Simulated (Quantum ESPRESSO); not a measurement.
# HfTaCN (R3m) in Quantum ESPRESSO: reference runs

How does HfTaCN come out in PBEsol? The cell is run as given and disturbed, and energy against volume gives the equilibrium volume and stiffness.

Program: Quantum ESPRESSO 7.5. These are calculated values, not measurements. Logs are shortened: lines on timing, memory, paths and dates and some standing lists are left out, and cuts for length are marked.

## Step 1: Starting point

It takes space group R3m (No. 160, trigonal). Conventional cell: a = 3.194 Å, b = 3.194 Å, c = 15.716 Å, α = 90.00°, β = 90.00°, γ = 120.00°. Around Ta (site symmetry 3m) lie 3 C at 2.21 Å and 3 N at 2.28 Å. Hf (site symmetry 3m) has 3 C at 2.26 Å and 3 N at 2.30 Å as nearest neighbours. N (site symmetry 3m) is surrounded by 3 Ta at 2.28 Å and 3 Hf at 2.30 Å. C (site symmetry 3m) is surrounded by 3 Ta at 2.21 Å and 3 Hf at 2.26 Å.

The cell comes from a database or a generator and needn't be the stable form of this composition.

## Step 2: Single point, PBEsol

Contents of pw.in:

```
&CONTROL
  calculation = 'scf'
  prefix = 'pwscf'
  outdir = './tmp'
  pseudo_dir = './pseudo'
  tprnfor = .true.
  tstress = .true.
  disk_io = 'low'
/
&SYSTEM
  ibrav = 0
  celldm(1) = 8
  nat = 4
  ntyp = 4
  ecutwfc = 56
  ecutrho = 448
  nbnd = 25
  occupations = 'smearing'
  smearing = 'fd'
  degauss = 0.00367493
/
&ELECTRONS
  conv_thr = 8d-10
  electron_maxstep = 120
  mixing_beta = 0.5
/
ATOMIC_SPECIES
Ta   180.9479 ta_pbesol_v1.uspp.F.UPF
Hf   178.4900 hf_pbesol_v1.uspp.F.UPF
N     14.0070 n_pbesol_v1.2.uspp.F.UPF
C     12.0110 c_pbesol_v1.2.uspp.F.UPF
CELL_PARAMETERS alat
  0.3772264758140   0.2177918073576   1.2374551071135
 -0.3772264758140   0.2177918073576   1.2374551071135
  0.0000000000000  -0.4355836147151   1.2374551071135
ATOMIC_POSITIONS crystal
Ta     0.2536610000    0.2536610000    0.2536610000
Hf     0.7470770000    0.7470770000    0.7470770000
N      0.5017360000    0.5017360000    0.5017360000
C      0.9975260000    0.9975260000    0.9975260000
K_POINTS automatic
10 10 10 0 0 0
```

Contents of pp_density.in:

```
&INPUTPP
  prefix = 'pwscf'
  outdir = './tmp'
  filplot = 'density.dat'
  plot_num = 0
/
&PLOT
  nfile = 1
  filepp(1) = 'density.dat'
  iflag = 3
  output_format = 6
  fileout = 'density.cube'
/
```

Contents of pp_potential.in:

```
&INPUTPP
  prefix = 'pwscf'
  outdir = './tmp'
  filplot = 'potential.dat'
  plot_num = 11
/
&PLOT
  nfile = 1
  filepp(1) = 'potential.dat'
  iflag = 3
  output_format = 6
  fileout = 'potential.cube'
/
```

Potentials or basis: GBRV 1.5 PBEsol.

Started as:

```sh
OMP_NUM_THREADS=1 mpirun -n 2 pw.x -nk 2 -in pw.in > pw.out
OMP_NUM_THREADS=1 mpirun -n 1 pp.x -in pp_density.in > pp_density.out
OMP_NUM_THREADS=1 mpirun -n 1 pp.x -in pp_potential.in > pp_potential.out
```

pw.out:

```text
This program is part of the open-source Quantum ESPRESSO suite
     for quantum simulation of materials; please cite
[... 13 lines left out ...]
     --------------------
     sticks:   dense  smooth     PW     G-vecs:    dense   smooth      PW
     Sum        2167    1077    359                50053    17627    3333

     Using Slab Decomposition

     bravais-lattice index     =            0
     lattice parameter (alat)  =       8.0000  a.u.
     unit-cell volume          =     312.3161 (a.u.)^3
     number of atoms/cell      =            4
     number of atomic types    =            4
     number of electrons       =        34.00
     number of Kohn-Sham states=           25
     kinetic-energy cutoff     =      56.0000  Ry
     charge density cutoff     =     448.0000  Ry
     scf convergence threshold =      8.0E-10
     mixing beta               =       0.5000
     number of iterations used =            8  plain     mixing
     Exchange-correlation= SLA  PW   PSX  PSC
                           (   1   4  10   8   0   0   0)

     celldm(1)=   8.000000  celldm(2)=   0.000000  celldm(3)=   0.000000
     celldm(4)=   0.000000  celldm(5)=   0.000000  celldm(6)=   0.000000

     crystal axes: (cart. coord. in units of alat)
               a(1) = (   0.377226   0.217792   1.237455 )
               a(2) = (  -0.377226   0.217792   1.237455 )
               a(3) = (   0.000000  -0.435584   1.237455 )

     reciprocal axes: (cart. coord. in units 2 pi/alat)
               b(1) = (  1.325464  0.765257  0.269370 )
               b(2) = ( -1.325464  0.765257  0.269370 )
               b(3) = (  0.000000 -1.530514  0.269370 )

     PseudoPot. # 1 for Ta read from file:
     ta_pbesol_v1.uspp.F.UPF
     Pseudo is Ultrasoft + core correction, Zval = 13.0
     Generated by new atomic code, or converted to UPF format
     Using radial grid of  921 points,  7 beta functions with:
                l(1) =   0
                l(2) =   0
                l(3) =   1
                l(4) =   1
                l(5) =   2
                l(6) =   2
                l(7) =   3
     Q(r) pseudized with  6 coefficients,  rinner =    1.300   1.300   1.300
                                                       1.300   1.300   1.300
                                                       1.300

     PseudoPot. # 2 for Hf read from file:
     hf_pbesol_v1.uspp.F.UPF
     Pseudo is Ultrasoft + core correction, Zval = 12.0
     Generated by new atomic code, or converted to UPF format
     Using radial grid of  921 points,  8 beta functions with:
                l(1) =   0
                l(2) =   0
                l(3) =   0
                l(4) =   1
                l(5) =   1
                l(6) =   2
                l(7) =   2
                l(8) =   3
     Q(r) pseudized with  6 coefficients,  rinner =    1.200   1.200   1.200
                                                       1.200   1.200   1.200
                                                       1.200

     PseudoPot. # 3 for N  read from file:
     n_pbesol_v1.2.uspp.F.UPF
     Pseudo is Ultrasoft + core correction, Zval =  5.0
     Generated by new atomic code, or converted to UPF format
     Using radial grid of  729 points,  4 beta functions with:
                l(1) =   0
                l(2) =   0
                l(3) =   1
                l(4) =   1
     Q(r) pseudized with  8 coefficients,  rinner =    0.900   0.900   0.900

     PseudoPot. # 4 for C  read from file:
     c_pbesol_v1.2.uspp.F.UPF
     Pseudo is Ultrasoft + core correction, Zval =  4.0
     Generated by new atomic code, or converted to UPF format
     Using radial grid of  721 points,  4 beta functions with:
                l(1) =   0
                l(2) =   0
                l(3) =   1
                l(4) =   1
     Q(r) pseudized with  8 coefficients,  rinner =    1.100   1.100   1.100

     atomic species   valence    mass     pseudopotential
     Ta               13.00   180.94790     Ta( 1.00)
     Hf               12.00   178.49000     Hf( 1.00)
     N                 5.00    14.00700     N ( 1.00)
     C                 4.00    12.01100     C ( 1.00)

      6 Sym. Ops. (no inversion) found

   Cartesian axes

     site n.     atom                  positions (alat units)
         1        Ta     tau(   1) = (   0.0000000   0.0000000   0.9416823  )
         2        Hf     tau(   2) = (  -0.0000000   0.0000000   2.7734227  )
         3        N      tau(   3) = (  -0.0000000   0.0000000   1.8626273  )
         4        C      tau(   4) = (  -0.0000000   0.0000000   3.7031809  )

     number of k points=   116  Fermi-Dirac smearing, width (Ry)=  0.0037

     Number of k-points >= 100: set verbosity='high' to print them.

     Dense  grid:    50053 G-vectors     FFT dimensions: (  72,  72,  72)

     Smooth grid:    17627 G-vectors     FFT dimensions: (  50,  50,  50)

     Initial potential from superposition of free atoms

     starting charge      31.9989, renormalised to      34.0000

     negative rho (up, down):  2.132E-01 0.000E+00
     Starting wfcs are   34 randomized atomic wfcs

     Self-consistent Calculation

     iteration #  1     ecut=    56.00 Ry     beta= 0.50
     Davidson diagonalization with overlap
     ethr =  1.00E-02,  avg # of iterations =  2.1

     negative rho (up, down):  2.074E-01 0.000E+00

     total energy              =    -330.60074335 Ry
     estimated scf accuracy    <       4.28564121 Ry

     iteration #  2     ecut=    56.00 Ry     beta= 0.50
     Davidson diagonalization with overlap
     ethr =  1.00E-02,  avg # of iterations =  3.5

     negative rho (up, down):  2.086E-01 0.000E+00

     total energy              =    -330.78466009 Ry
     estimated scf accuracy    <       6.89771418 Ry

     iteration #  3     ecut=    56.00 Ry     beta= 0.50
     Davidson diagonalization with overlap
     ethr =  1.00E-02,  avg # of iterations =  2.0

     negative rho (up, down):  2.092E-01 0.000E+00

     total energy              =    -332.18195824 Ry
     estimated scf accuracy    <       0.45951977 Ry

     iteration #  4     ecut=    56.00 Ry     beta= 0.50
     Davidson diagonalization with overlap
     ethr =  1.35E-03,  avg # of iterations =  1.5

     negative rho (up, down):  2.109E-01 0.000E+00

     total energy              =    -332.20817407 Ry
     estimated scf accuracy    <       0.04447845 Ry

     iteration #  5     ecut=    56.00 Ry     beta= 0.50
     Davidson diagonalization with overlap
     ethr =  1.31E-04,  avg # of iterations =  4.5

     negative rho (up, down):  2.120E-01 0.000E+00

     total energy              =    -332.21785872 Ry
     estimated scf accuracy    <       0.00487068 Ry

     iteration #  6     ecut=    56.00 Ry     beta= 0.50
     Davidson diagonalization with overlap
     ethr =  1.43E-05,  avg # of iterations =  4.0

     negative rho (up, down):  2.125E-01 0.000E+00

     total energy              =    -332.21816014 Ry
     estimated scf accuracy    <       0.00130916 Ry

     iteration #  7     ecut=    56.00 Ry     beta= 0.50
     Davidson diagonalization with overlap
     ethr =  3.85E-06,  avg # of iterations =  2.6

     negative rho (up, down):  2.129E-01 0.000E+00

     total energy              =    -332.21842422 Ry
     estimated scf accuracy    <       0.00012828 Ry

     iteration #  8     ecut=    56.00 Ry     beta= 0.50
     Davidson diagonalization with overlap
     ethr =  3.77E-07,  avg # of iterations =  2.2

     negative rho (up, down):  2.130E-01 0.000E+00

     total energy              =    -332.21842174 Ry
     estimated scf accuracy    <       0.00004022 Ry

     iteration #  9     ecut=    56.00 Ry     beta= 0.50
     Davidson diagonalization with overlap
     ethr =  1.18E-07,  avg # of iterations =  1.9

     negative rho (up, down):  2.130E-01 0.000E+00

     total energy              =    -332.21842894 Ry
     estimated scf accuracy    <       0.00000048 Ry

     iteration # 10     ecut=    56.00 Ry     beta= 0.50
     Davidson diagonalization with overlap
     ethr =  1.42E-09,  avg # of iterations =  2.3

     negative rho (up, down):  2.130E-01 0.000E+00

     total energy              =    -332.21842909 Ry
     estimated scf accuracy    <       0.00000003 Ry

     iteration # 11     ecut=    56.00 Ry     beta= 0.50
     Davidson diagonalization with overlap
     ethr =  9.99E-11,  avg # of iterations =  2.2

     negative rho (up, down):  2.130E-01 0.000E+00

     total energy              =    -332.21842909 Ry
     estimated scf accuracy    <          2.3E-09 Ry

     iteration # 12     ecut=    56.00 Ry     beta= 0.50
     Davidson diagonalization with overlap
     ethr =  6.79E-12,  avg # of iterations =  2.7

     negative rho (up, down):  2.130E-01 0.000E+00

     End of self-consistent calculation

     Number of k-points >= 100: set verbosity='high' to print the bands.

     the Fermi energy is    18.6006 ev

!    total energy              =    -332.21842909 Ry
     estimated scf accuracy    <          1.8E-10 Ry
     smearing contrib. (-TS)   =      -0.00061311 Ry
     internal energy E=F+TS    =    -332.21781598 Ry

     The total energy is F=E-TS. E is the sum of the following terms:
     one-electron contribution =     -15.46723399 Ry
     hartree contribution      =      27.92772706 Ry
     xc contribution           =    -126.44834445 Ry
     ewald contribution        =    -218.22996460 Ry

     convergence has been achieved in  12 iterations

     negative rho (up, down):  2.130E-01 0.000E+00

     Forces acting on atoms (cartesian axes, Ry/au):

     atom    1 type  1   force =    -0.00000000   -0.00000000   -0.00625593
     atom    2 type  2   force =    -0.00000000   -0.00000000    0.00508957
     atom    3 type  3   force =     0.00000000   -0.00000000    0.00227604
     atom    4 type  4   force =     0.00000000   -0.00000000   -0.00110968

     Total force =     0.008453     Total SCF correction =     0.000019

     Computing stress (Cartesian axis) and pressure

     negative rho (up, down):  2.130E-01 0.000E+00
          total   stress  (Ry/bohr**3)                   (kbar)     P=      -82.36
  -0.00057064  -0.00000000   0.00000000          -83.94       -0.00        0.00
  -0.00000000  -0.00057064   0.00000000           -0.00      -83.94        0.00
   0.00000000   0.00000000  -0.00053833            0.00        0.00      -79.19

=------------------------------------------------------------------------------=
   JOB DONE.
=------------------------------------------------------------------------------=
```

Wall time 3.1 min (2 MPI ranks of Arm Neoverse V1, shared host); peak memory 0.6 GiB.

Results:

```
Free energy            : -4520.0620 eV
Pressure               : -8.2 GPa
Largest force          : 0.161 eV/Å
Band gap on the k mesh : none (metal or under the smearing width)
```

Forces in eV/Å, atoms in the order of the input:
```
Ta   0.000  0.000 -0.161
Hf   0.000  0.000  0.131
N    0.000  0.000  0.059
C    0.000  0.000 -0.029
```

Stress tensor (GPa, compression positive):
```
-8.39  0.00  0.00
 0.00 -8.39  0.00
 0.00  0.00 -7.92
```

The run has no spin-orbit coupling, so splittings on Hf, Ta are missing.

## Step 3: Single point, PBEsol, 10.88 Å³/atom

Changes to pw.in since step 2:

```diff
@@ -5,5 +5,4 @@
   pseudo_dir = './pseudo'
-  tprnfor = .true.
   tstress = .true.
-  disk_io = 'low'
+  disk_io = 'nowf'
 /
@@ -11,3 +10,2 @@
   ibrav = 0
-  celldm(1) = 8
   nat = 4
@@ -31,6 +29,6 @@
 C     12.0110 c_pbesol_v1.2.uspp.F.UPF
-CELL_PARAMETERS alat
-  0.3772264758140   0.2177918073576   1.2374551071135
- -0.3772264758140   0.2177918073576   1.2374551071135
-  0.0000000000000  -0.4355836147151   1.2374551071135
+CELL_PARAMETERS angstrom
+   1.5643571234    0.9031820063    5.1317228133
+  -1.5643571234    0.9031820063    5.1317228133
+   0.0000000000   -1.8063640126    5.1317228133
 ATOMIC_POSITIONS crystal
```

Potentials or basis: GBRV 1.5 PBEsol.

Started as:

```sh
OMP_NUM_THREADS=1 mpirun -n 2 pw.x -nk 2 -in pw.in > pw.out
```

It took 2.9 min on 2 MPI ranks of Arm Neoverse V1, shared host; peak memory 0.58 GiB.

Results (log left out):

```yaml
Free_energy: -4520.0446 eV
Pressure: 11.2 GPa
Band_gap_on_the_k_mesh: none (metal or under the smearing width)
```

## Step 4: Single point, PBEsol, 11.11 Å³/atom

Changes to pw.in since step 3:

```diff
@@ -30,5 +30,5 @@
 CELL_PARAMETERS angstrom
-   1.5643571234    0.9031820063    5.1317228133
-  -1.5643571234    0.9031820063    5.1317228133
-   0.0000000000   -1.8063640126    5.1317228133
+   1.5753740859    0.9095426526    5.1678628971
+  -1.5753740859    0.9095426526    5.1678628971
+   0.0000000000   -1.8190853051    5.1678628971
 ATOMIC_POSITIONS crystal
```

Potentials or basis: GBRV 1.5 PBEsol.

Started as:

```sh
OMP_NUM_THREADS=1 mpirun -n 2 pw.x -nk 2 -in pw.in > pw.out
```

pw.out:

```text
This program is part of the open-source Quantum ESPRESSO suite
     for quantum simulation of materials; please cite
         "P. Giannozzi et al., J. Phys.:Condens. Matter 21 395502 (2009);
         "P. Giannozzi et al., J. Phys.:Condens. Matter 29 465901 (2017);
         "P. Giannozzi et al., J. Chem. Phys. 152 154105 (2020);
     in publications or presentations arising from this work. More details at

     Message from routine setup:
     using ibrav=0 with symmetry is DISCOURAGED, use correct ibrav instead

     K-points division:     npool     =       2
     Subspace diagonalization in iterative solution of the eigenvalue problem:
     a serial algorithm will be used

     G-vector sticks info
     --------------------
     sticks:   dense  smooth     PW     G-vecs:    dense   smooth      PW
     Sum        2095    1053    351                47993    16979    3243

     Using Slab Decomposition

     bravais-lattice index     =            0
     lattice parameter (alat)  =      10.3532  a.u.
     unit-cell volume          =     299.8235 (a.u.)^3
     number of atoms/cell      =            4
     number of atomic types    =            4
     number of electrons       =        34.00
     number of Kohn-Sham states=           25
     kinetic-energy cutoff     =      56.0000  Ry
     charge density cutoff     =     448.0000  Ry
     scf convergence threshold =      8.0E-10
     mixing beta               =       0.5000
     number of iterations used =            8  plain     mixing
     Exchange-correlation= SLA  PW   PSX  PSC
                           (   1   4  10   8   0   0   0)

     celldm(1)=  10.353195  celldm(2)=   0.000000  celldm(3)=   0.000000
     celldm(4)=   0.000000  celldm(5)=   0.000000  celldm(6)=   0.000000

[... 74 lines left out ...]

     site n.     atom                  positions (alat units)
         1        Ta     tau(   1) = (  -0.0000000   0.0000000   0.7178115  )
         2        Hf     tau(   2) = (  -0.0000000   0.0000000   2.1140832  )
         3        N      tau(   3) = (   0.0000000   0.0000000   1.4198157  )
         4        C      tau(   4) = (  -0.0000000   0.0000000   2.8228054  )

     number of k points=   116  Fermi-Dirac smearing, width (Ry)=  0.0037

     Number of k-points >= 100: set verbosity='high' to print them.

     Dense  grid:    47993 G-vectors     FFT dimensions: (  72,  72,  72)

     Smooth grid:    16979 G-vectors     FFT dimensions: (  50,  50,  50)

     Initial potential from superposition of free atoms

     starting charge      31.9989, renormalised to      34.0000

     negative rho (up, down):  2.128E-01 0.000E+00
     Starting wfcs are   34 randomized atomic wfcs

     Self-consistent Calculation

     iteration #  1     ecut=    56.00 Ry     beta= 0.50
     Davidson diagonalization with overlap
     ethr =  1.00E-02,  avg # of iterations =  2.1

     negative rho (up, down):  2.072E-01 0.000E+00
[... 94 lines left out ...]
     iteration # 12     ecut=    56.00 Ry     beta= 0.50
     Davidson diagonalization with overlap
     ethr =  1.14E-11,  avg # of iterations =  2.1

     negative rho (up, down):  2.128E-01 0.000E+00

     End of self-consistent calculation

     Number of k-points >= 100: set verbosity='high' to print the bands.

     the Fermi energy is    19.4325 ev

!    total energy              =    -332.22036654 Ry
     estimated scf accuracy    <          9.1E-11 Ry
     smearing contrib. (-TS)   =      -0.00057997 Ry
     internal energy E=F+TS    =    -332.21978658 Ry

     The total energy is F=E-TS. E is the sum of the following terms:
     one-electron contribution =     -11.38140451 Ry
     hartree contribution      =      27.01200568 Ry
     xc contribution           =    -126.63060005 Ry
     ewald contribution        =    -221.21978770 Ry

     convergence has been achieved in  12 iterations

     Computing stress (Cartesian axis) and pressure

     negative rho (up, down):  2.128E-01 0.000E+00
          total   stress  (Ry/bohr**3)                   (kbar)     P=       39.80
   0.00025665   0.00000000  -0.00000000           37.75        0.00       -0.00
   0.00000000   0.00025665  -0.00000000            0.00       37.75       -0.00
   0.00000000  -0.00000000   0.00029836            0.00       -0.00       43.89

=------------------------------------------------------------------------------=
   JOB DONE.
=------------------------------------------------------------------------------=
```

It took 2.9 min on 2 MPI ranks of Arm Neoverse V1, shared host; peak memory 0.58 GiB.

Results:

| Item | Value |
| --- | --- |
| Free energy | -4520.0884 eV |
| Pressure | 4.0 GPa |
| Band gap on the k mesh | none (metal or under the smearing width) |

## Step 5: Single point, PBEsol, 11.34 Å³/atom

Changes to pw.in since step 4:

```diff
@@ -30,5 +30,5 @@
 CELL_PARAMETERS angstrom
-   1.5753740859    0.9095426526    5.1678628971
-  -1.5753740859    0.9095426526    5.1678628971
-   0.0000000000   -1.8190853051    5.1678628971
+   1.5862390781    0.9158155587    5.2035044572
+  -1.5862390781    0.9158155587    5.2035044572
+   0.0000000000   -1.8316311174    5.2035044572
 ATOMIC_POSITIONS crystal
```

Started as:

```sh
OMP_NUM_THREADS=1 mpirun -n 2 pw.x -nk 2 -in pw.in > pw.out
```

Run time: 2.9 min. Hardware: 2 MPI ranks of Arm Neoverse V1, shared host; peak memory 0.58 GiB.

The run converged. Its results:

```yaml
Free_energy: -4520.0928 eV
Pressure: -2.5 GPa
Band_gap_on_the_k_mesh: none (metal or under the smearing width)
```

## Step 6: Single point, PBEsol, 11.57 Å³/atom

Changes to pw.in since step 5:

```diff
@@ -30,5 +30,5 @@
 CELL_PARAMETERS angstrom
-   1.5862390781    0.9158155587    5.2035044572
-  -1.5862390781    0.9158155587    5.2035044572
-   0.0000000000   -1.8316311174    5.2035044572
+   1.5969572348    0.9220036894    5.2386643376
+  -1.5969572348    0.9220036894    5.2386643376
+   0.0000000000   -1.8440073788    5.2386643376
 ATOMIC_POSITIONS crystal
```

Potentials or basis: GBRV 1.5 PBEsol.

Started as:

```sh
OMP_NUM_THREADS=1 mpirun -n 2 pw.x -nk 2 -in pw.in > pw.out
```

Wall time 3 min (2 MPI ranks of Arm Neoverse V1, shared host); peak memory 0.6 GiB.

It converged, with:

| Property | Result |
| --- | --- |
| Free energy | -4520.0620 eV |
| Pressure | -8.2 GPa |
| Band gap on the k mesh | none (metal or under the smearing width) |

[end of part 1 of 2]
